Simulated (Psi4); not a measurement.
**AsH3 (arsine) at HF/3-21G**

What is the vertical ionisation energy of AsH3 (arsine) at HF/3-21G? 

The calculation is run with Psi4 1.11.

**What was measured.**

NIST CCCBDB quotes, for the gas: dipole moment 0.2 D.

How close the calculation comes is told below.

## Step 1: Starting point

The species is AsH3 (4 atoms), meant as a singlet with charge 0. SMILES: `[AsH3]`. The coordinates come from a PBE0-D4/def2-TZVP relaxation.

Bond lengths: As1–H2 1.522 Å, As1–H3 1.522 Å, As1–H4 1.522 Å. Angles: H2–As1–H3 92.0°, H2–As1–H4 92.0°, H3–As1–H4 92.0°.

## Step 2: Energy and gradient at HF/3-21G

input.json reads:

```json
{
  "schema_name": "qcschema_input",
  "schema_version": 1,
  "molecule": {
    "schema_name": "qcschema_molecule",
    "schema_version": 2,
    "symbols": ["As", "H", "H", "H"],
    "geometry": [-0.4078029, 0.92143046, -0.65384524, 0.66121517, 1.19109438, 2.00197586, -2.0182275, -1.33320178, 0.11546227, 1.76481523, -0.77951203, -1.46359288],
    "molecular_charge": 0,
    "molecular_multiplicity": 1,
    "fix_symmetry": "c1"
  },
  "driver": "gradient",
  "model": {
    "method": "hf",
    "basis": "3-21G"
  },
  "keywords": {
    "puream": true,
    "e_convergence": 1e-09,
    "d_convergence": 1e-08,
    "scf_type": "pk"
  }
}
```

Command:

```bash
$ psi4 --qcschema input.json -n 1 --memory 1600MB
```

stdout:

```text
[...]
  Running in c1 symmetry.
[...]
  Nuclear repulsion =   35.153177912119610
[...]
  Multiplicity = 1
[...]
  Nalpha       = 18
  Nbeta        = 18
[...]
    Number of basis functions: 28
[...]
   @RHF iter   1: -2224.72885699601784   -3.34705e+00   2.77686e-02 DIIS/ADIIS
[...]
   @RHF iter   9: -2225.12808032481644    2.27374e-12   1.16183e-09 DIIS
[...]
    Orbital Energies [Eh]
    ---------------------
    Doubly Occupied:
       1A   -429.467894     2A    -55.965070     3A    -49.709001
       4A    -49.709001     5A    -49.708391     6A     -7.970476
       7A     -5.795874     8A     -5.795873     9A     -5.791067
      10A     -2.023085    11A     -2.023085    12A     -2.018170
      13A     -2.018170    14A     -2.015557    15A     -0.837769
      16A     -0.495069    17A     -0.495065    18A     -0.376141
[...]
  @RHF Final Energy: -2225.12808032481644
   => Energetics <=
    Nuclear Repulsion Energy =             35.1531779121196095
    One-Electron Energy =               -3176.1330002457702903
    Two-Electron Energy =                 915.8517420088339804
    Total Energy =                      -2225.1280803248164375
[...]
 Multipole Moments:
 ------------------------------------------------------------------------------------
     Multipole            Electronic (a.u.)      Nuclear  (a.u.)        Total (a.u.)
 ------------------------------------------------------------------------------------
 L = 1.  Multiply by 2.5417464519 to convert [e a0] to [Debye]
 Dipole X            :         -0.7991148            0.8719188            0.0728040
 Dipole Y            :          1.8056338           -1.9702011           -0.1645673
 Dipole Z            :         -1.2812133            1.3979791            0.1167658
 Magnitude           :                                                    0.2145158
[...]
  -Total Gradient:
     Atom            X                  Y                   Z
    ------   -----------------  -----------------  -----------------
       1       -0.002962257972     0.006671401783    -0.004732253548
       2        0.000259784225    -0.004288403640    -0.000877683827
       3        0.003954123848    -0.000805084778     0.001719407878
       4       -0.001251650099    -0.001577913361     0.003890529497
[...]
```

The result, in JSON:

```text
{
 "driver": "gradient",
 "model": {
  "method": "hf",
  "basis": "3-21G"
 },
 "success": true,
 "return_result": [-0.0029622579718839998, 0.006671401783001407, -0.004732253547613724, 0.00025978422461427064, -0.004288403639653977, -0.0008776838273705234, 0.003954123848009472, -0.0008050847779599857, 0.001719407877548304, -0.001251650099361068, -0.0015779133610586, 0.003890529496822427],
 "properties": {
  "calcinfo_nbasis": 28,
  "calcinfo_nmo": 28,
  "calcinfo_nalpha": 18,
  "calcinfo_nbeta": 18,
  "calcinfo_natom": 4,
  "nuclear_repulsion_energy": 35.15317791211961,
  "return_energy": -2225.1280803248164,
  "return_gradient": [-0.0029622579718839998, 0.006671401783001407, -0.004732253547613724, 0.00025978422461427064, -0.004288403639653977, -0.0008776838273705234, 0.003954123848009472, -0.0008050847779599857, 0.001719407877548304, -0.001251650099361068, -0.0015779133610586, 0.003890529496822427],
  "scf_one_electron_energy": -3176.1330002457703,
  "scf_two_electron_energy": 915.851742008834,
  "scf_dipole_moment": [0.07280395617141089, -0.16456725680872197, 0.1167657904197521],
  "scf_total_energy": -2225.1280803248164,
  "scf_total_gradient": [-0.0029622579718839998, 0.006671401783001407, -0.004732253547613724, 0.00025978422461427064, -0.004288403639653977, -0.0008776838273705234, 0.003954123848009472, -0.0008050847779599857, 0.001719407877548304, -0.001251650099361068, -0.0015779133610586, 0.003890529496822427],
  "scf_iterations": 9
 }
}
```

It took 2.4 s on 1 thread of Intel Xeon Platinum 8259CL at 2.50GHz (Skylake/Cascade Lake), shared host; peak memory 0.2 GiB.

## Step 3: The doublet cation: a single-point energy at UHF/3-21G

job.inp reads:

```
memory 1600 mb

molecule {
  1 2
  As    -0.215800     0.487600    -0.346000
  H      0.349900     0.630300     1.059400
  H     -1.068000    -0.705500     0.061100
  H      0.933900    -0.412500    -0.774500
  units angstrom
  symmetry c1
}

set basis 3-21G
set reference uhf
set puream true
set e_convergence 1e-09
set d_convergence 1e-08
set scf_type pk
set maxiter 100

E, wfn = energy('hf', return_wfn=True)
oeprop(wfn, 'MAYER_INDICES', 'WIBERG_LOWDIN_INDICES', 'DIPOLE')
print_variables()
```

Command:

```bash
$ psi4 job.inp job.out -n 1
```

job.out:

```text
[...]
  Running in c1 symmetry.
[...]
  Nuclear repulsion =   35.153177936618192
[...]
  Multiplicity = 2
[...]
  Nalpha       = 18
  Nbeta        = 17
[...]
    Number of basis functions: 28
[...]
   @UHF iter   1: -2224.57224430837414   -3.19044e+00   2.24675e-02 ADIIS/DIIS
[...]
   @UHF iter  10: -2224.78041940467256   -1.27329e-11   7.63070e-09 DIIS
[...]
   @S^2 Observed:                7.523562198E-01
[...]
    Orbital Energies [Eh]
    ---------------------
    Alpha Occupied:
       1A   -429.808219     2A    -56.304701     3A    -50.051298
       4A    -50.047974     5A    -50.047974     6A     -8.311438
       7A     -6.141217     8A     -6.132866     9A     -6.132865
      10A     -2.361547    11A     -2.361064    12A     -2.361064
      13A     -2.356054    14A     -2.356053    15A     -1.157204
      16A     -0.780754    17A     -0.780749    18A     -0.738814
    Alpha Virtual:
      19A     -0.116784    20A     -0.116780    21A      0.008599
      22A      0.268664    23A      0.285886    24A      0.285887
      25A      0.430652    26A      0.964218    27A      1.005065
[...]
  @UHF Final Energy: -2224.78041940467256
   => Energetics <=
    Nuclear Repulsion Energy =             35.1531779366181922
    One-Electron Energy =               -3164.3375662848684442
    Two-Electron Energy =                 904.4039689435774108
    Total Energy =                      -2224.7804194046730117
  UHF NO Occupations:
  HONO-2 :   16  A 1.9995417
  HONO-1 :   17  A 1.9995416
  HONO-0 :   18  A 1.0000000
  LUNO+0 :   19  A 0.0004584
  LUNO+1 :   20  A 0.0004583
[...]
 Multipole Moments:
 ------------------------------------------------------------------------------------
     Multipole            Electronic (a.u.)      Nuclear  (a.u.)        Total (a.u.)
 ------------------------------------------------------------------------------------
 L = 1.  Multiply by 2.5417464519 to convert [e a0] to [Debye]
 Dipole X            :         -0.8512328            0.8719188            0.0206860
 Dipole Y            :          1.9234591           -1.9702011           -0.0467420
 Dipole Z            :         -1.3648169            1.3979791            0.0331622
 Magnitude           :                                                    0.0609300
[...]
```

It took 3.3 s on 1 thread of Intel Xeon Platinum 8259CL at 2.50GHz (Skylake/Cascade Lake), shared host; peak memory 0.19 GiB.

## Step 4: Outcome

Level: HF/3-21G.

| quantity | value |
| --- | --- |
| singlet AsH3: total energy | -2225.12808 Eh |
| singlet AsH3: dipole moment | 0.55 D |
| singlet AsH3: HOMO energy | -10.24 eV |
| singlet AsH3: LUMO energy | 4.31 eV |
| singlet AsH3: HOMO–LUMO gap | 14.54 eV |
| singlet AsH3: largest force on an atom | 0.447 eV/Å |
| doublet cation: total energy | -2224.78042 Eh |
| doublet cation: HOMO energy (highest over α and β) | -20.10 eV |
| doublet cation: LUMO energy (lowest over α and β) | -8.72 eV |
| doublet cation: ⟨S²⟩ | 0.752 |
| vertical ionisation energy (to the doublet cation) | 9.460 eV |

**Reading.** The vertical ionisation energy comes to 9.46 eV (218 kcal/mol). The largest force (singlet AsH3) is 0.45 eV/Å: the shape isn't a stationary point for this species at this level. −ε(HOMO) before ionisation, 10.24 eV, is 0.77 eV above this ionisation energy. At HF/3-21G: Experiment gives 0.20 D for the dipole moment (NIST CCCBDB), so the computed value is 0.35 D (173 %) too high.
